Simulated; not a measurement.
Program: an electronic-structure code.

Input file:

```yaml
crystal:
  lattice:
    - [0.0, 3.952, 3.952]
    - [3.952, 0.0, 3.952]
    - [3.952, 3.952, 0.0]
  atoms:
    - { symbol: Mg, position: [-0.05208247, 0.01664723, 0.01757188] }
    - { symbol: O, position: [0.2357727, 0.2540419, 0.25495123] }
    - { symbol: Mg, position: [-0.00023447, 1.059e-05, 0.49996997] }
    - { symbol: O, position: [0.23989313, 0.27963152, 0.74009613] }
    - { symbol: Mg, position: [-0.00022309, 0.49907295, 0.00088851] }
    - { symbol: O, position: [0.23989298, 0.73920523, 0.2805288] }
    - { symbol: Mg, position: [-0.00022184, 0.4990757, 0.49998077] }
    - { symbol: O, position: [0.23989406, 0.73920947, 0.74009381] }
    - { symbol: Mg, position: [0.51737558, 0.01664773, 0.01758732] }
    - { symbol: O, position: [0.75474632, 0.254033, 0.25495199] }
    - { symbol: Mg, position: [0.51736672, 0.01664614, 0.44811725] }
    - { symbol: O, position: [0.75474658, 0.2540379, 0.73598031] }
    - { symbol: Mg, position: [0.51737078, 0.44719387, 0.01757523] }
    - { symbol: O, position: [0.75475542, 0.73505481, 0.25495589] }
    - { symbol: Mg, position: [0.50069011, 0.49907041, 0.49997867] }
    - { symbol: O, position: [0.78033065, 0.73920247, 0.74009333] }
    - { symbol: Cu, position: [0.37501544, 0.87429249, 0.87521239] }
magnetization:
  spin_polarized: true
basis:
  ecutwfc: 420.0
kpoints:
  mp_grid: { grid: [3, 3, 3] }
hamiltonian:
  xc: pbe
  pseudopotentials: { kind: paw, paw: { folder: soft_1 } }
scf:
  occupations: { method: gaussian, width: 0.05 }
  lower_state_search: "off"
  max_iter: 94
neb:
  images: 3
  f_tol: 0.03
  initial_path: idpp
  max_iterations: 8
  optimiser: lbfgs
  final_atoms:
    - { symbol: Mg, position: [0.00048821, -0.0014221, 0.00128092] }
    - { symbol: O, position: [0.24537828, 0.24369152, 0.24624746] }
    - { symbol: Mg, position: [0.00048433, -0.00132767, 0.50030507] }
    - { symbol: O, position: [0.24542074, 0.243691, 0.76540908] }
    - { symbol: Mg, position: [0.00032536, 0.49811275, 0.00117646] }
    - { symbol: O, position: [0.24549891, 0.76262536, 0.24632388] }
    - { symbol: Mg, position: [0.05228625, 0.480948, 0.4837851] }
    - { symbol: O, position: [0.2197784, 0.75877195, 0.76102566] }
    - { symbol: Mg, position: [0.49960583, -0.00143019, 0.00128142] }
    - { symbol: O, position: [0.764625, 0.24369514, 0.24624526] }
    - { symbol: Mg, position: [0.48291234, 0.05044068, 0.48368082] }
    - { symbol: O, position: [0.76042454, 0.21786373, 0.76123086] }
    - { symbol: Mg, position: [0.48284696, 0.4807534, 0.05348794] }
    - { symbol: O, position: [0.76016692, 0.75864355, 0.22097978] }
    - { symbol: Mg, position: [0.48291829, 0.48093743, 0.48378713] }
    - { symbol: O, position: [0.76036876, 0.75876821, 0.76101292] }
  order_check: true
```

Launched with:

```bash
$ dft run input.yaml --threads 4 --pin off --max-ram 10240MiB --backend cpu --events-out ev --progress --plain --runs-dir out
```

Problem. Does this input run?

Solution. The program refused the input.

```
Error: invalid value for `neb.final_atoms`: lists 16 atoms but crystal.atoms has 17 — the final endpoint must contain the same atoms in the same order
```

The PBE path search behind this (17 atoms in its input) lasted 0.02 s of wall time on 4 threads of Arm Neoverse V2. The host was shared, and the program was a development build.
